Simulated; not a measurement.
# Cd: a listed cell, distorted in several ways

How do energy, forces, pressure and gap of Cd change under further strains and shifts, swapped elements, distortions that keep the symmetry? Each case is one self-consistent run.

Computed with an electronic-structure code (DFT PBEsol, scalar-relativistic, plane waves, PAW, unless a step's input says otherwise).

**1. The system as given**

The structure is hexagonal, space group P6_3/mmc (No. 194). Conventional cell: a = 3.093 Å, b = 3.093 Å, c = 10.431 Å, α = 90.00°, β = 90.00°, γ = 120.00°. Around Cd (site symmetry -3m) lie 12 Cd at 3.09 to 3.16 Å. Around Cd (site symmetry -6m2) lie 12 Cd at 3.09 to 3.16 Å.

As a file:

```xyz
4
Lattice="3.0931 0.0000 0.0000 -1.5465 2.6787 0.0000 0.0000 0.0000 10.4307" Properties=species:S:1:pos:R:3 pbc="T T T"
Cd    0.0000    0.0000    0.0000
Cd    0.0000    1.7858    2.6077
Cd    0.0000    0.0000    5.2154
Cd    1.5465    0.8929    7.8231
```

The structure comes from the Materials Project (structure only).

**2. A distortion that keeps the symmetry**

Against the listed cell: strain xx, yy, zz, yz, xz, xy = -6.6, -6.6, +2.4, +0.0, +0.0, +0.0 %.

input.yaml

```yaml
crystal:
  lattice:
    - [2.8873786395, 0.0, 0.0]
    - [-1.4436893198, 2.5005432522, 0.0]
    - [0.0, 0.0, 10.6758592786]
  atoms:
    - { symbol: Cd, position: [0.0, 0.0, 0.0] }
    - { symbol: Cd, position: [0.33333333, 0.66666667, 0.25] }
    - { symbol: Cd, position: [0.0, 0.0, 0.5] }
    - { symbol: Cd, position: [0.66666667, 0.33333333, 0.75] }
basis:
  ecutwfc: 420
kpoints:
  mp_grid: { grid: [15, 15, 4] }
hamiltonian:
  xc: pbesol
scf:
  occupations: { method: gaussian, width: 0.1 }
output:
  forces: true
  stress: true
  eigenvalues: true
  populations: true
```

Launch:

```console
dft run input.yaml --threads 1 --pin off --max-ram 1331MiB --backend cpu --events-out ev --progress --plain --runs-dir out
```

The log of the run, shortened:

```text
Warning: RAYON_NUM_THREADS=1 ignored (pool sized by the plan → 1); use --threads N
[...]
Pseudopotentials: kind: paw
Pseudopotential: Cd, paw, valence charge 20, recommended cutoff 420 eV (normal), Cd.paw
Functional definition: PBEsol
[...]
Crystal: 4 atoms, lattice volume = 77.080 Å³
Basis set: ecut = 420 eV, 1511 PW (Γ), exchange–correlation on 40×40×144 points (8 copies of the dense FFT grid, shifted against one another)
Bands: 48, of which v1, the nominal top of the filled ones, is band 40 counted from 1 (39 counted from 0)
Symmetry: 24 space group operations
Space group: P63/mmc (ITA 194), of the structure as read, at distance tolerance 4.3e-5 Å
k-points: 81 of 900
[...]
SCF iter   1: F=—  HF=-32736.101014 eV  |F-HF|=—  |Δ(HF+E_count)|=         —  Δρ=6.58e-3  dr2=2.88e-2  ethr=1.77e-3  ⟨swp⟩=6.5  Hψ=13393  notcnv=0  defer=44
[...]
SCF iter   6: F=-32736.091530 eV  HF=-32736.091530 eV  |F-HF|=6.00e-8  |Δ(HF+E_count)|=   3.11e-7  Δρ=7.29e-6  dr2=8.43e-8  ethr=1.25e-10  ⟨swp⟩=7.5  Hψ=16648  notcnv=0
[...]
SCF converged after 6 iterations
Free energy (F): -32736.091530 eV
[...]
E sigma→0 (E₀):  -32736.089659 eV
Entropy (-TS):   -0.003742 eV (-0.935 meV/atom)
Fermi energy:    16.909016 eV
[...]
--- Forces (eV/Å), atoms counted from 1 ---
  atom   1  Cd     0.00000000     0.00000000    -0.00000000
  atom   2  Cd     0.00000000    -0.00000000     0.00000000
  atom   3  Cd    -0.00000000     0.00000000     0.00000000
  atom   4  Cd    -0.00000000     0.00000000     0.00000000
[...]
--- Stress (GPa, compression-positive) ---
        6.378305      -0.000000       0.000000
       -0.000000       6.378305       0.000000
        0.000000       0.000000       6.786126
  P = ⅓ Tr σ = 6.5142 GPa (65.142 kbar)
--- Band table (eV; the first three rows and the last of 81) ---
[...]
--- Löwdin populations: 4 sites ---
  site symbol       q [e]
     0     Cd     19.4313
     1     Cd     19.4456
     2     Cd     19.4313
     3     Cd     19.4456
  spilling = 0.028080 (of n_electrons = 80.000000)
```

Run time: 9.8 s. Hardware: 1 thread of an x86-64 CPU, shared host; peak memory 0.59 GiB.

Site by site:

```
atom  Löwdin electrons
 Cd1             19.43
 Cd2             19.45
 Cd3             19.43
 Cd4             19.45
```

The Löwdin counts miss 2.25 of the 80 electrons, which the atomic orbitals do not span, so they are no charges.

**3. A change within the space group**

The change: strain xx, yy, zz, yz, xz, xy = +1.3, +1.3, -4.7, +0.0, +0.0, +0.0 %.

input.yaml, as its differences from that of step 2:

```diff
@@ -2,5 +2,5 @@
   lattice:
-    - [2.8873786395, 0.0, 0.0]
-    - [-1.4436893198, 2.5005432522, 0.0]
-    - [0.0, 0.0, 10.6758592786]
+    - [3.1347931198, 0.0, 0.0]
+    - [-1.5673965599, 2.7148104774, 0.0]
+    - [0.0, 0.0, 9.945603384]
   atoms:
@@ -22,2 +22 @@
   eigenvalues: true
-  populations: true
```

Launch:

```console
dft run input.yaml --threads 1 --pin off --max-ram 1331MiB --backend cpu --events-out ev --progress --plain --runs-dir out
```

The log of the run, shortened:

```text
Warning: RAYON_NUM_THREADS=1 ignored (pool sized by the plan → 1); use --threads N
[...]
[... 3 set-up lines as earlier in the session ...]
[...]
Crystal: 4 atoms, lattice volume = 84.641 Å³
Basis set: ecut = 420 eV, 1641 PW (Γ), exchange–correlation on 48×48×144 points (8 copies of the dense FFT grid, shifted against one another)
Bands: 48, of which v1, the nominal top of the filled ones, is band 40 counted from 1 (39 counted from 0)
[... 1 set-up line as earlier in the session ...]
Space group: P63/mmc (ITA 194), of the structure as read, at distance tolerance 4.4e-5 Å
k-points: 81 of 900
[...]
SCF iter   1: F=—  HF=-32736.179257 eV  |F-HF|=—  |Δ(HF+E_count)|=         —  Δρ=5.72e-3  dr2=2.40e-2  ethr=1.77e-3  ⟨swp⟩=6.4  Hψ=13380  notcnv=0  defer=31
[...]
SCF iter   6: F=-32736.171919 eV  HF=-32736.171919 eV  |F-HF|=2.90e-8  |Δ(HF+E_count)|=   4.40e-7  Δρ=7.67e-6  dr2=5.58e-8  ethr=1.25e-10  ⟨swp⟩=7.2  Hψ=17697  notcnv=0
[...]
SCF converged after 6 iterations
Free energy (F): -32736.171919 eV
[...]
E sigma→0 (E₀):  -32736.168131 eV
Entropy (-TS):   -0.007575 eV (-1.894 meV/atom)
Fermi energy:    14.928421 eV
[...]
--- Forces (eV/Å), atoms counted from 1 ---
  atom   1  Cd     0.00000000     0.00000000     0.00000000
  atom   2  Cd     0.00000000    -0.00000000     0.00000000
  atom   3  Cd     0.00000000     0.00000000     0.00000000
  atom   4  Cd    -0.00000000     0.00000000     0.00000000
[...]
--- Stress (GPa, compression-positive) ---
       -0.804083       0.000000       0.000000
        0.000000      -0.804083       0.000000
        0.000000       0.000000      -0.697184
  P = ⅓ Tr σ = -0.7684 GPa (-7.684 kbar)
--- Band table (eV; the first three rows and the last of 81) ---
[...]
```

Run time: 8.7 s. Hardware: 1 thread of an x86-64 CPU, shared host; peak memory 0.62 GiB.

**4. One element swapped, cell strained: Cd → Hg, first probe**

Against the listed cell: Hg takes all sites of Cd, and lengths are scaled by 0.950 as a first guess of the size; strain xx, yy, zz, yz, xz, xy = -2.8, -2.8, -2.8, +0.0, +0.0, +0.0 %.

input.yaml

```yaml
crystal:
  lattice:
    - [2.8570201807, 0.0, 0.0]
    - [-1.4285100903, 2.4742520556, 0.0]
    - [0.0, 0.0, 9.6347152689]
  atoms:
    - { symbol: Hg, position: [0.0, 0.0, 0.0] }
    - { symbol: Hg, position: [0.33333333, 0.66666667, 0.25] }
    - { symbol: Hg, position: [0.0, 0.0, 0.5] }
    - { symbol: Hg, position: [0.66666667, 0.33333333, 0.75] }
basis:
  ecutwfc: 420
kpoints:
  mp_grid: { grid: [9, 9, 2] }
hamiltonian:
  xc: pbesol
scf:
  occupations: { method: gaussian, width: 0.1 }
output:
  forces: true
  stress: true
  eigenvalues: true
```

Launch:

```console
dft run input.yaml --threads 1 --pin off --max-ram 1331MiB --backend cpu --events-out ev --progress --plain --runs-dir out
```

The log of the run, shortened:

```text
Warning: RAYON_NUM_THREADS=1 ignored (pool sized by the plan → 1); use --threads N
[...]
[... 1 set-up line as earlier in the session ...]
Pseudopotential: Hg, paw, valence charge 20, recommended cutoff 420 eV (normal), Hg.paw
[... 1 set-up line as earlier in the session ...]
[...]
Crystal: 4 atoms, lattice volume = 68.108 Å³
Basis set: ecut = 420 eV, 1341 PW (Γ), exchange–correlation on 40×40×144 points (8 copies of the dense FFT grid, shifted against one another)
Bands: 48, of which v1, the nominal top of the filled ones, is band 40 counted from 1 (39 counted from 0)
[... 1 set-up line as earlier in the session ...]
Space group: P63/mmc (ITA 194), of the structure as read, at distance tolerance 4.1e-5 Å
k-points: 24 of 162
[...]
SCF iter   1: F=—  HF=-54670.060355 eV  |F-HF|=—  |Δ(HF+E_count)|=         —  Δρ=4.36e-3  dr2=8.25e-3  ethr=1.77e-3  ⟨swp⟩=6.7  Hψ=3979  notcnv=0  defer=10
[...]
SCF iter   6: F=-54670.059977 eV  HF=-54670.059977 eV  |F-HF|=1.67e-8  |Δ(HF+E_count)|=   3.86e-7  Δρ=7.32e-6  dr2=3.42e-8  ethr=1.25e-10  ⟨swp⟩=7.4  Hψ=5087  notcnv=0
[...]
SCF converged after 6 iterations
Free energy (F): -54670.059977 eV
[...]
E sigma→0 (E₀):  -54670.053295 eV
Entropy (-TS):   -0.013364 eV (-3.341 meV/atom)
Fermi energy:    22.959464 eV
[...]
--- Forces (eV/Å), atoms counted from 1 ---
  atom   1  Hg     0.00000000     0.00000000     0.00000000
  atom   2  Hg     0.00000000     0.00000000     0.00000000
  atom   3  Hg     0.00000000    -0.00000000     0.00000000
  atom   4  Hg     0.00000000    -0.00000000     0.00000000
[...]
--- Stress (GPa, compression-positive) ---
       37.622594      -0.000000       0.000000
       -0.000000      37.622594       0.000000
        0.000000       0.000000      36.929804
  P = ⅓ Tr σ = 37.3917 GPa (373.917 kbar)
--- Band table (eV; the first three rows and the last of 24) ---
[...]
```

Wall time 2.6 s (1 thread of an x86-64 CPU, shared host); peak memory 0.48 GiB.

**5. One element swapped, cell strained: Cd → Hg**

input.yaml, as its differences from that of step 4:

```diff
@@ -13,3 +13,3 @@
 kpoints:
-  mp_grid: { grid: [9, 9, 2] }
+  mp_grid: { grid: [18, 18, 6] }
 hamiltonian:
```

Launch:

```console
dft run input.yaml --threads 1 --pin off --max-ram 1331MiB --backend cpu --events-out ev --progress --plain --runs-dir out
```

The log of the run, shortened:

```text
Warning: RAYON_NUM_THREADS=1 ignored (pool sized by the plan → 1); use --threads N
[...]
[... 3 set-up lines as earlier in the session ...]
[...]
Crystal: 4 atoms, lattice volume = 68.108 Å³
Basis set: ecut = 420 eV, 1341 PW (Γ), exchange–correlation on 40×40×144 points (8 copies of the dense FFT grid, shifted against one another)
Bands: 48, of which v1, the nominal top of the filled ones, is band 40 counted from 1 (39 counted from 0)
[... 2 set-up lines as earlier in the session ...]
k-points: 148 of 1944
[...]
SCF iter   1: F=—  HF=-54670.003642 eV  |F-HF|=—  |Δ(HF+E_count)|=         —  Δρ=4.22e-3  dr2=8.44e-3  ethr=1.77e-3  ⟨swp⟩=6.7  Hψ=24533  notcnv=0  defer=84
[...]
SCF iter   6: F=-54670.003057 eV  HF=-54670.003057 eV  |F-HF|=1.69e-8  |Δ(HF+E_count)|=   3.02e-7  Δρ=5.93e-6  dr2=2.86e-8  ethr=1.25e-10  ⟨swp⟩=7.3  Hψ=30671  notcnv=0
[...]
SCF converged after 6 iterations
Free energy (F): -54670.003057 eV
[...]
E sigma→0 (E₀):  -54669.998997 eV
Entropy (-TS):   -0.008121 eV (-2.030 meV/atom)
Fermi energy:    23.010076 eV
[...]
--- Forces (eV/Å), atoms counted from 1 ---
  atom   1  Hg     0.00000000     0.00000000    -0.00000000
  atom   2  Hg    -0.00000000    -0.00000000     0.00000000
  atom   3  Hg    -0.00000000     0.00000000    -0.00000000
  atom   4  Hg     0.00000000     0.00000000     0.00000000
[...]
--- Stress (GPa, compression-positive) ---
       37.094666      -0.000000       0.000000
       -0.000000      37.094666       0.000000
        0.000000       0.000000      37.337698
  P = ⅓ Tr σ = 37.1757 GPa (371.757 kbar)
--- Band table (eV; the first three rows and the last of 148) ---
[...]
```

Wall time 13 s (1 thread of an x86-64 CPU, shared host); peak memory 0.68 GiB.

**6. One element swapped, cell strained: Cd → Zn, first probe**

What differs from the listed cell: Zn takes all sites of Cd, and lengths are scaled by 0.908 as a first guess of the size; strain xx, yy, zz, yz, xz, xy = +5.3, +5.3, -0.7, +0.0, +0.0, +0.0 %.

input.yaml

```yaml
crystal:
  lattice:
    - [2.9591161572, 0.0, 0.0]
    - [-1.4795580786, 2.5626697649, 0.0]
    - [0.0, 0.0, 9.4105378702]
  atoms:
    - { symbol: Zn, position: [0.0, 0.0, 0.0] }
    - { symbol: Zn, position: [0.33333333, 0.66666667, 0.25] }
    - { symbol: Zn, position: [0.0, 0.0, 0.5] }
    - { symbol: Zn, position: [0.66666667, 0.33333333, 0.75] }
basis:
  ecutwfc: 420
kpoints:
  mp_grid: { grid: [9, 9, 2] }
hamiltonian:
  xc: pbesol
scf:
  occupations: { method: gaussian, width: 0.1 }
output:
  forces: true
  stress: true
  eigenvalues: true
```

Launch:

```console
dft run input.yaml --threads 1 --pin off --max-ram 1331MiB --backend cpu --events-out ev --progress --plain --runs-dir out
```

The log of the run, shortened:

```text
[...]
SCF converged after 8 iterations
Free energy (F): -13122.859030 eV
[...]
E sigma→0 (E₀):  -13122.854998 eV
Entropy (-TS):   -0.008064 eV (-2.016 meV/atom)
Fermi energy:    8.556454 eV
[...]
--- Forces (eV/Å), atoms counted from 1 ---
  atom   1  Zn     0.00000000    -0.00000000     0.00000000
  atom   2  Zn     0.00000000    -0.00000000     0.00000000
  atom   3  Zn     0.00000000     0.00000000    -0.00000000
  atom   4  Zn     0.00000000     0.00000000    -0.00000000
[...]
--- Stress (GPa, compression-positive) ---
      -10.653200       0.000000      -0.000000
        0.000000     -10.653200      -0.000000
       -0.000000      -0.000000     -11.723432
  P = ⅓ Tr σ = -11.0099 GPa (-110.099 kbar)
--- Band table (eV; the first three rows and the last of 24) ---
  k-point 0: bands = ["-0.5366", "0.8399", "0.8422", "0.9185", "1.3926", "1.3926", "1.3996", "1.3996", "1.4408", "1.4746", "1.4746", "1.4796", "1.4796", "1.6236", "1.6236", "1.7209", "1.7209", "1.7214", "1.7250", "1.7804", "1.7804", "1.8954", "1.8954", "6.4996", "7.3383", "15.6624", [...]
[...]
```

Wall time 2.4 s (1 thread of an x86-64 CPU, shared host); peak memory 0.47 GiB.

**7. Substitution of an element, cell strained: Cd → Zn**

input.yaml, as its differences from that of step 6:

```diff
@@ -13,3 +13,3 @@
 kpoints:
-  mp_grid: { grid: [9, 9, 2] }
+  mp_grid: { grid: [18, 18, 6] }
 hamiltonian:
```

Launch:

```console
dft run input.yaml --threads 1 --pin off --max-ram 1331MiB --backend cpu --events-out ev --progress --plain --runs-dir out
```

The log of the run, shortened:

```text
Warning: RAYON_NUM_THREADS=1 ignored (pool sized by the plan → 1); use --threads N
[...]
[... 1 set-up line as earlier in the session ...]
Pseudopotential: Zn, paw, valence charge 12, recommended cutoff 420 eV (normal), Zn.paw
[... 1 set-up line as earlier in the session ...]
[...]
Crystal: 4 atoms, lattice volume = 71.362 Å³
Basis set: ecut = 420 eV, 1375 PW (Γ), exchange–correlation on 40×40×128 points (8 copies of the dense FFT grid, shifted against one another)
Bands: 29, of which v1, the nominal top of the filled ones, is band 24 counted from 1 (23 counted from 0)
[... 2 set-up lines as earlier in the session ...]
k-points: 148 of 1944
[...]
SCF iter   1: F=—  HF=-13122.854574 eV  |F-HF|=—  |Δ(HF+E_count)|=         —  Δρ=2.22e-3  dr2=2.18e-3  ethr=1.77e-3  ⟨swp⟩=6.3  Hψ=18377  notcnv=0
[...]
SCF iter   7: F=-13122.852375 eV  HF=-13122.852375 eV  |F-HF|=1.00e-7  |Δ(HF+E_count)|=   2.25e-6  Δρ=1.32e-5  dr2=8.45e-8  ethr=2.08e-10  ⟨swp⟩=6.3  Hψ=25530  notcnv=0
[...]
SCF converged after 7 iterations
Free energy (F): -13122.852375 eV
[...]
E sigma→0 (E₀):  -13122.849607 eV
Entropy (-TS):   -0.005535 eV (-1.384 meV/atom)
Fermi energy:    8.626211 eV
[...]
--- Forces (eV/Å), atoms counted from 1 ---
  atom   1  Zn     0.00000000     0.00000000    -0.00000000
  atom   2  Zn    -0.00000000    -0.00000000    -0.00000000
  atom   3  Zn     0.00000000     0.00000000     0.00000000
  atom   4  Zn    -0.00000000     0.00000000     0.00000000
[...]
--- Stress (GPa, compression-positive) ---
      -11.235137       0.000000       0.000000
        0.000000     -11.235137       0.000000
        0.000000       0.000000     -11.066267
  P = ⅓ Tr σ = -11.1788 GPa (-111.788 kbar)
--- Band table (eV; the first three rows and the last of 148) ---
[... band rows left out ...]
[...]
```

It took 12 s on 1 thread of an x86-64 CPU, shared host; peak memory 0.62 GiB.

**8. All points side by side**

| step | case | energy (meV/atom) | pressure (GPa) | largest force (eV/Å) | gap on the mesh (eV) |
| --- | --- | --- | --- | --- | --- |
| 2 | a distortion that keeps the symmetry | +0.0 | 6.5 | 0.00 | 0.00 |
| 3 | a change within the space group | -19.6 | -0.8 | 0.00 | 0.00 |
| 5 | one element swapped, cell strained: Cd → Hg | n/a | 37.2 | 0.00 | 0.00 |
| 7 | substitution of an element, cell strained: Cd → Zn | n/a | -11.2 | 0.00 | 0.00 |

Energies are counted from step 2, with the smearing taken to zero. Other atoms or functionals have another zero of energy (n/a). A gap of 0.00 means none on the mesh at this level.

**Reading.** The distorted cells of the listed formula and level show no gap on the mesh. Spin-orbit coupling is left out for Hg.
